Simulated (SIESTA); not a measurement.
**Ti3Ag under changes of volume**

One of the cells (17.658 Å³/atom); the others are scaled copies at fixed shape and fractional positions:

```
CELL_PARAMETERS angstrom
4.21473 0.00000 0.00000
0.00000 4.21473 0.00000
0.00000 0.00000 3.97616
ATOMIC_POSITIONS crystal
Ag 0.00000 0.00000 0.00000
Ti 0.50000 0.50000 0.00000
Ti 0.50000 0.00000 0.50000
Ti 0.00000 0.50000 0.50000
```

```yaml
Program: SIESTA 5.4.2
Functional: PBEsol
Potentials_or_basis: PseudoDojo 0.4 standard (PBEsol files)
Basis: DZP (energy shift 0.003 Ry; two zetas on semicore shells)
Grid_cutoff: 800 Ry
Energy_shift: 0.003 Ry
k_mesh: 7 × 7 × 7
Occupations: fermi-dirac, width 0.05 eV
Spin: no spin polarisation
```

```csv
volume (Å³/atom),energy over the lowest point (meV/atom),pressure (GPa)
16.273,0.16,1.5
16.619,0.00,-1.1
16.966,5.19,-3.5
17.658,?,?
18.004,49.09,-9.5
18.351,71.37,-11.0
```

Task: What does the run at 17.658 Å³/atom give?

Result: Energy over the lowest point 30.31 meV/atom; pressure -7.8 GPa.

Worked out: A Birch-Murnaghan fit of order 3 (a polynomial in V^(-2/3)) to the other rows has its minimum at 16.46 Å³/atom with B0 = V·E''(V) = 130 GPa and B' = 4.4 at fixed shape and positions, which overstates the stiffness. It gives 30.33 meV/atom at 17.658 Å³/atom, against the run's 30.31, and -dE/dV = -7.8 GPa, against -7.8.

Energies are extrapolated to zero smearing.

Caveats: short orbitals over semicore shells can move pressures by several GPa; the basis of atomic orbitals isn't converged, which shifts pressures, moduli and gaps.

Time and hardware: 6 timed runs behind this (PBEsol single point; inputs of 4 atoms) took 2.6 to 2.9 min of wall time each (median 2.7 min), on one thread of Intel Xeon Platinum 8488C (Sapphire Rapids). Launch command of the longest: `siesta Ti3Ag.fdf > Ti3Ag.out 2>&1`. The hosts were shared with other jobs.
